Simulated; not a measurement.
# CsGa7: a trial structure relaxed, part 2 of 2

Aim: relax CsGa7 from this start, structure reported for this formula (R-3m, No. 166), and see where it ends.

DFT PBE, scalar-relativistic, plane waves, PAW.

## 4. The relaxation

Contents of input.yaml:

```yaml
crystal:
  lattice:
    - [3.3812823073, 1.9521842504, 9.7410310018]
    - [-3.3812823073, 1.9521842504, 9.7410310018]
    - [0.0, -3.9043685007, 9.7410310018]
  atoms:
    - { symbol: Cs, position: [0.805744535, 0.805744535, 0.805744535] }
    - { symbol: Cs, position: [0.194255465, 0.194255465, 0.194255465] }
    - { symbol: Ga, position: [0.4551207294, 0.4551207294, 0.4551207294] }
    - { symbol: Ga, position: [0.5448792706, 0.5448792706, 0.5448792706] }
    - { symbol: Ga, position: [0.2161978838, 0.7945037106, 0.2161978838] }
    - { symbol: Ga, position: [0.2161978838, 0.2161978838, 0.7945037106] }
    - { symbol: Ga, position: [0.7945037106, 0.2161978838, 0.2161978838] }
    - { symbol: Ga, position: [0.7838021162, 0.2054962894, 0.7838021162] }
    - { symbol: Ga, position: [0.2054962894, 0.7838021162, 0.7838021162] }
    - { symbol: Ga, position: [0.7838021162, 0.7838021162, 0.2054962894] }
    - { symbol: Ga, position: [0.8175520582, 0.419857737, 0.8175520582] }
    - { symbol: Ga, position: [0.8175520582, 0.8175520582, 0.419857737] }
    - { symbol: Ga, position: [0.419857737, 0.8175520582, 0.8175520582] }
    - { symbol: Ga, position: [0.1824479418, 0.580142263, 0.1824479418] }
    - { symbol: Ga, position: [0.580142263, 0.1824479418, 0.1824479418] }
    - { symbol: Ga, position: [0.1824479418, 0.1824479418, 0.580142263] }
basis:
  ecutwfc: 420
kpoints:
  mp_grid: { grid: [6, 6, 6] }
hamiltonian:
  xc: pbe
scf:
  occupations: { method: gaussian, width: 0.1 }
output:
  forces: true
  stress: true
  eigenvalues: true
relax:
  adjacent_minimum: "off"
  f_tol: 0.01
  max_steps: 80
  cell: { stress_tol: 0.05 }
```

Command:

```
dft run input.yaml --threads 1 --pin off --max-ram 2560MiB --backend cpu --events-out ev --progress --plain --runs-dir out
```

What it wrote:

```text
Warning: RAYON_NUM_THREADS=1 ignored (pool sized by the plan → 1); use --threads N
basis.fft_grid_basis auto: the FFT boxes are laid along the combinations [[1, 0, -1], [0, 1, -1], [0, 0, 1]] of the cell's own vectors, 6.763, 6.763 and 10.494 Å long. The dense box has 48×48×72 points. Along the cell's own vectors, as sized, it would have 72×72×72, 2.25 times as many. Of the 12 symmetry operations that the crystal satisfies within crystal.symmetry.tolerance (time reversal apart; of a slab, those that keep its plane) the dense box along the cell's own vectors carries 12, and the one as laid loses 8 of those. basis.fft_grid_basis: typed keeps the cell's own vectors: state it where this run's energies or levels are differenced outside the engine with another run's, or held beside a run that keeps those vectors.
Engine: dft, aarch64-unknown-linux-gnu
Pseudopotentials: kind: paw
Pseudopotential: Cs, paw, valence charge 9, recommended cutoff 420 eV (normal), Cs.paw
Pseudopotential: Ga, paw, valence charge 13, recommended cutoff 420 eV (normal), Ga.paw
Functional definition: PBE
  parameter kappa = 0.804
  parameter beta = 0.06672455060314922
  exchange = pbe_x(kappa = kappa, mu = beta*pi^2/3)
  correlation = pbe_c(beta = beta)
Crystal: 16 atoms, lattice volume = 385.797 Å³
Basis set: ecut = 420 eV, 7581 PW (Γ), FFT grids on a1−a3, a2−a3, a3, exchange–correlation on 96×96×144 points (8 copies of the dense FFT grid, shifted against one another)
Bands: 120, of which v1, the nominal top of the filled ones, is band 100 counted from 1 (99 counted from 0)
Symmetry: 12 space group operations
Space group: R-3m (ITA 166), of the structure as read, at distance tolerance 7.3e-5 Å
k-points: 32 of 216
Non-local potential: Cs, projectors of the file, l = 0: 3, l = 1: 2, l = 2: 2, l = 3: 2
Non-local potential: Ga, projectors of the file, l = 0: 2, l = 1: 2, l = 2: 3, l = 3: 1
PAW form: soft (Blöchl's): semilocal exchange-correlation on the pseudo side does not see the compensation charge
PAW one-centre angular grid: Cs, 194 points (default); XC on 64 Gauss nodes
PAW one-centre angular grid: Ga, 590 points (default); XC on 64 Gauss nodes
Initial density: superposition of atomic densities (neutral atoms: chi_scale 0, normalization atom), corrected by the library's trained network
Initial wavefunctions: pseudopotential atomic-orbital guess
Functional: x = pbe(κ = 0.804, μ = 0.2195149727645171), c = pbe(β = 0.06672455060314922)
SCF iter   1: F=—  HF=-64305.753684 eV  |F-HF|=—  |Δ(HF+E_count)|=         —  Δρ=1.49e-3  dr2=5.11e-2  ethr=1.77e-3  ⟨swp⟩=7.2  Hψ=14925  notcnv=0  defer=44
preconditioner: auto → LDOS  [metal: Δε(μ)=0.038 eV  Ē_g=15.035 eV  σ=0.100 eV  W_gap=0.20  n_scr=102 (ndim 8)  ℏωp=26.7 eV  f_vac=0.021  D(μ)=1.97/eV (n_scr^D=2)  β→1.0]
SCF iter   2: F=—  HF=-64305.748517 eV  |F-HF|=—  |Δ(HF+E_count)|=   5.17e-3  Δρ=1.47e-3  dr2=5.81e-2  ethr=2.55e-5  ⟨swp⟩=2.0  Hψ=7368  notcnv=0  defer=106
SCF iter   3: F=—  HF=-64305.739173 eV  |F-HF|=—  |Δ(HF+E_count)|=   9.34e-3  Δρ=4.28e-4  dr2=3.52e-3  ethr=2.55e-5  ⟨swp⟩=3.0  Hψ=6448  notcnv=0  defer=106
SCF iter   4: F=—  HF=-64305.738359 eV  |F-HF|=—  |Δ(HF+E_count)|=   8.14e-4  Δρ=7.19e-5  dr2=3.69e-5  ethr=1.76e-6  ⟨swp⟩=2.0  Hψ=6176  notcnv=0  defer=106
SCF iter   5: F=—  HF=-64305.738324 eV  |F-HF|=—  |Δ(HF+E_count)|=   3.53e-5  Δρ=2.97e-5  dr2=6.52e-6  ethr=1.84e-8  ⟨swp⟩=2.1  Hψ=6984  notcnv=0  defer=52
SCF iter   6: F=—  HF=-64305.738322 eV  |F-HF|=—  |Δ(HF+E_count)|=   1.79e-6  Δρ=7.78e-6  dr2=3.09e-7  ethr=3.26e-9  ⟨swp⟩=2.1  Hψ=5876  notcnv=0  defer=52
SCF iter   7: F=-64305.738322 eV  HF=-64305.738322 eV  |F-HF|=1.79e-9  |Δ(HF+E_count)|=   6.26e-8  Δρ=2.30e-6  dr2=2.76e-8  ethr=5.00e-11  ⟨swp⟩=11.0  Hψ=19823  notcnv=0
SCF 1 converged in 7 iterations: F = -64305.738322 eV  dr2 = 2.76e-8
relax step   1: F+E_penalty+E_count = -64305.73832168 eV  Δ(F+E_penalty+E_count) = +0.000e0 eV  max|allowed force component| = 6.628e-2 eV/Å  Δτ_max = 0.0000 Å  P = +0.177 GPa  Ω = 385.797 Å³  (7 SCF iters, dr2 threshold 1.00e-7 eV, accepted)
[... 11 lines left out ...]
relax step   2: F+E_penalty+E_count = -64305.74450839 eV  Δ(F+E_penalty+E_count) = -6.187e-3 eV  max|allowed force component| = 1.961e-2 eV/Å  Δτ_max = 0.0106 Å  P = +0.034 GPa  Ω = 387.121 Å³  energy of the carried Pulay correction = -2.687e-4 eV  (5 SCF iters, dr2 threshold 6.19e-7 eV, accepted)
[... 9 lines left out ...]
relax step   3: F+E_penalty+E_count = -64305.74473998 eV  Δ(F+E_penalty+E_count) = -2.316e-4 eV  max|allowed force component| = 5.960e-3 eV/Å  Δτ_max = 0.0027 Å  P = +0.017 GPa  Ω = 387.455 Å³  energy of the carried Pulay correction = -3.364e-4 eV  (5 SCF iters, dr2 threshold 2.40e-8 eV, accepted)
[... 10 lines left out ...]
relax step   4: F+E_penalty+E_count = -64305.74507073 eV  Δ(F+E_penalty+E_count) = -3.308e-4 eV  max|allowed force component| = 6.011e-3 eV/Å  Δτ_max = 0.0000 Å  P = +0.016 GPa  Ω = 387.455 Å³  stress off target by 1.67e-2 GPa  SCF on the basis re-selected at this cell (its energy is not comparable with the rows above)  (6 SCF iters)
basis re-selected at this cell: Δ(F+E_penalty+E_count) = -3.308e-4 eV, ΔP = -0.000 GPa vs the last step (what re-selecting the basis moved, of the pressure what is left beyond the Pulay correction that the steps carried, after the strain that the cell walked since its last selection, with what the two solves' SCF thresholds leave and, on support functions, any second-order correction that the steps lacked; it is no measure of the basis error at this ecutwfc). This SCF's stress stands 1.67e-2 GPa from its target on what of the cell is left free (relax.cell.stress_tol is 5.00e-2 GPa) and its largest allowed force component is 6.01e-3 eV/Å (relax.f_tol is 1.00e-2 eV/Å): within both
SCF converged after 6 iterations
Free energy (F): -64305.745071 eV
Harris-Foulkes:  -64305.745071 eV  (|F-HF|=2.11e-10)
Internal energy: -64305.735577 eV  (E = F + TS)
E sigma→0 (E₀):  -64305.740324 eV
Entropy (-TS):   -0.009494 eV (-0.593 meV/atom)
Fermi energy:    8.147832 eV
--- Per-component energies (eV) ---
  E_band       = -869.233466
  E_kinetic    = 1896.390222
  E_local      = -34114.188840  (includes V_loc(G=0)·N_el)
  E_nonlocal   = 5976.731695
  E_hartree    = 16089.904471
  E_xc         = -1318.100958
  E_vxc        = -1066.017838  (∫ρ·V_xc dr)
  E_paw        = -37943.455165  (= ΣΔE_a)
  E_vpaw       = -5741.957251  (= ΣTr[D̂ρ^β])
  E_aug_tail   = -0.001666  (compensation charges beyond the density's cutoff)
  E_ewald      = -14893.015336
  E_smearing   = -0.009494  (= −TS)
  E_closure    = -0.000000  (closes the sum)
  Σ components = -64305.745071   (vs F -64305.745071, Δ=0.00e0)
--- Forces (eV/Å), atoms counted from 1 ---
  atom   1  Cs    -0.00000000    -0.00000000    -0.00332664
  atom   2  Cs    -0.00000000     0.00000000     0.00332664
  atom   3  Ga     0.00000000    -0.00000000    -0.00601085
  atom   4  Ga     0.00000000     0.00000000     0.00601085
  atom   5  Ga     0.00189121    -0.00109189    -0.00210553
  atom   6  Ga     0.00000000     0.00218378    -0.00210553
  atom   7  Ga    -0.00189121    -0.00109189    -0.00210553
  atom   8  Ga    -0.00189121     0.00109189     0.00210553
  atom   9  Ga     0.00189121     0.00109189     0.00210553
  atom  10  Ga     0.00000000    -0.00218378     0.00210553
  atom  11  Ga    -0.00052259     0.00030172     0.00266050
  atom  12  Ga     0.00000000    -0.00060344     0.00266050
  atom  13  Ga     0.00052259     0.00030172     0.00266050
  atom  14  Ga     0.00052259    -0.00030172    -0.00266050
  atom  15  Ga    -0.00052259    -0.00030172    -0.00266050
  atom  16  Ga     0.00000000     0.00060344    -0.00266050
  max |Σ_I F_I| component: 2.44e-17 eV/Å
--- Stress (GPa, compression-positive) ---
        0.016667       0.000000       0.000000
        0.000000       0.016667      -0.000000
        0.000000      -0.000000       0.015584
  P = ⅓ Tr σ = 0.0163 GPa (0.163 kbar)
--- Band table (eV; the first three rows and the last of 32) ---
  k-point 0: bands = ["-14.5249", "-14.4430", "-7.2415", "-7.2234", "-7.2234", "-7.1751", "-7.1495", "-7.1495", "-7.1183", "-7.1183", "-7.1164", "-7.1136", "-7.1136", "-7.1109", "-7.0541", "-7.0324", "-7.0005", "-7.0005", "-6.9999", "-6.9788", "-6.9624", "-6.9624", "-6.9493", "-6.9304", "-6.9304", "-6.9289", "-6.9289", "-6.8994", "-6.8624", "-6.8624", "-6.8574", "-6.8574", "-6.8565", "-6.8414", "-6.8414", "-6.8340", "-6.8340", "-6.8231", "-6.8231", "-6.8212", "-6.7914", "-6.7914", "-6.7909", "-6.7831", "-6.7365", "-6.7365", "-6.7297", "-6.7297", "-6.7282", "-6.7228", "-6.7032", "-6.7032", "-6.6777", "-6.6777", "-6.6750", "-6.6750", "-6.6689", "-6.6519", "-6.6464", "-6.6464", "-6.6386", "-6.6163", "-6.6115", "-6.6115", "-6.6056", "-6.5998", "-6.5998", "-6.5401", "-6.5401", "-6.5059", "-6.5059", "-6.5048", "-2.6886", "-1.7400", "-1.6132", "-1.6132", "-1.3916", "-1.2538", "-1.2538", "-0.0685", "0.5786", "0.8701", "0.8701", "2.0653", "2.2357", "2.2906", "2.2906", "3.0074", "3.0074", "3.4085", "4.4662", "4.4662", "4.8603", "5.7722", "6.2077", "6.2650", "6.2650", "6.8863", "6.8863", "8.6783", "8.6783", "9.0859", "9.4593", "9.8419", "9.8419", "9.9461", "10.2910", "11.1587", "11.1587", "11.7344", "11.7344", "11.9139", "12.0099", "12.1219", "12.1219", "12.1543", "12.1543", "12.2877", "12.8025", "12.9607"]
[... 3 lines left out ...]
--- Relaxed structure (3 steps of the walk, 3 accepted, 1 SCFs on fresh bases) ---
  F+E_penalty+E_count = -64305.74507073 eV   max|allowed force component| = 6.011e-3 eV/Å   (the final SCF, on the basis selected at the relaxed cell)
  cell:  # Å, volume = 387.4551 Å³
    - [3.3788213223952006, 1.9507634000452787, 9.797162270864366]
    - [-3.3788213223952006, 1.9507634000452787, 9.797162270864366]
    - [2.0658643954008876e-34, -3.9015268000402696, 9.79716227087438]
  atoms:
    - { symbol: Cs, position: [0.8055124767036477, 0.8055124767036477, 0.8055124767036479] }
    - { symbol: Cs, position: [0.19448752329635213, 0.19448752329635213, 0.19448752329635216] }
    - { symbol: Ga, position: [0.4553025827771655, 0.4553025827771655, 0.45530258277716557] }
    - { symbol: Ga, position: [0.5446974172228345, 0.5446974172228345, 0.5446974172228345] }
    - { symbol: Ga, position: [0.2155558524814739, 0.7961613405186547, 0.2155558524814739] }
    - { symbol: Ga, position: [0.2155558524814739, 0.2155558524814739, 0.7961613405186547] }
    - { symbol: Ga, position: [0.7961613405186547, 0.2155558524814739, 0.2155558524814739] }
    - { symbol: Ga, position: [0.784444147518526, 0.20383865948134522, 0.784444147518526] }
    - { symbol: Ga, position: [0.20383865948134522, 0.784444147518526, 0.784444147518526] }
    - { symbol: Ga, position: [0.7844441475185261, 0.7844441475185261, 0.20383865948134539] }
    - { symbol: Ga, position: [0.8180936959695679, 0.4195161216470815, 0.8180936959695679] }
    - { symbol: Ga, position: [0.8180936959695679, 0.8180936959695679, 0.4195161216470817] }
    - { symbol: Ga, position: [0.4195161216470815, 0.8180936959695679, 0.8180936959695679] }
    - { symbol: Ga, position: [0.18190630403043204, 0.5804838783529185, 0.181906304030432] }
    - { symbol: Ga, position: [0.5804838783529185, 0.18190630403043204, 0.181906304030432] }
    - { symbol: Ga, position: [0.1819063040304319, 0.1819063040304319, 0.5804838783529185] }
```

Wall time 5.7 min (1 thread of Arm Neoverse V2, shared host); peak memory 1.3 GiB.

Step by step:

| step | energy from step 1 (eV/cell) | largest force component (eV/Å) | pressure (GPa) | volume (Å³) |
| --- | --- | --- | --- | --- |
| 1 | 0.0000 | 0.0663 | 0.18 | 385.80 |
| 2 | -0.0062 | 0.0196 | 0.03 | 387.12 |
| 3 | -0.0064 | 0.0060 | 0.02 | 387.46 |
| 4 | -0.0067 | 0.0060 | 0.02 | 387.46 |

Step 1 is the start. Step 4 repeats the geometry before it on a plane-wave basis chosen anew for that cell, so its energy need not be comparable with the rows above.

|  | before | after | change |
| --- | --- | --- | --- |
| a (Å) | 10.494 | 10.545 | +0.5 % |
| b (Å) | 10.494 | 10.545 | +0.5 % |
| c (Å) | 10.494 | 10.545 | +0.5 % |
| α (°) | 37.59 | 37.37 | -0.6 % |
| β (°) | 37.59 | 37.37 | -0.6 % |
| γ (°) | 37.59 | 37.37 | -0.6 % |
| volume (Å³/atom) | 24.11 | 24.22 | +0.4 % |
| shortest distance (Å) | 2.584 | 2.588 | +0.2 % |
| space group (0.01 Å) | R-3m | R-3m | same |

Forces and stress were held to the start's 12 operations: a distortion of lower symmetry was not tested.

## 5. Results

This closing draws on all 2 parts. Changes of volume or cell count from the first structure of part 1.

Formation energies count from the elements, computed with the same settings in runs not shown here.

```
                          quantity                                                                        value
               cell (conventional)  a = 6.758 Å, b = 6.758 Å, c = 29.391 Å, α = 90.00°, β = 90.00°, γ = 120.00°
                       space group                                                               R-3m (No. 166)
                            volume                                                                24.22 Å³/atom
                   gap on the mesh                                                                 none (metal)
formation energy from the elements                                                               -0.121 eV/atom
```

What this shows: The space group stayed R-3m, and from the first guess the volume went from 22.97 to 24.22 Å³/atom. With -0.12 eV/atom it lies under the elements, which doesn't yet make it stable against other compounds of them.
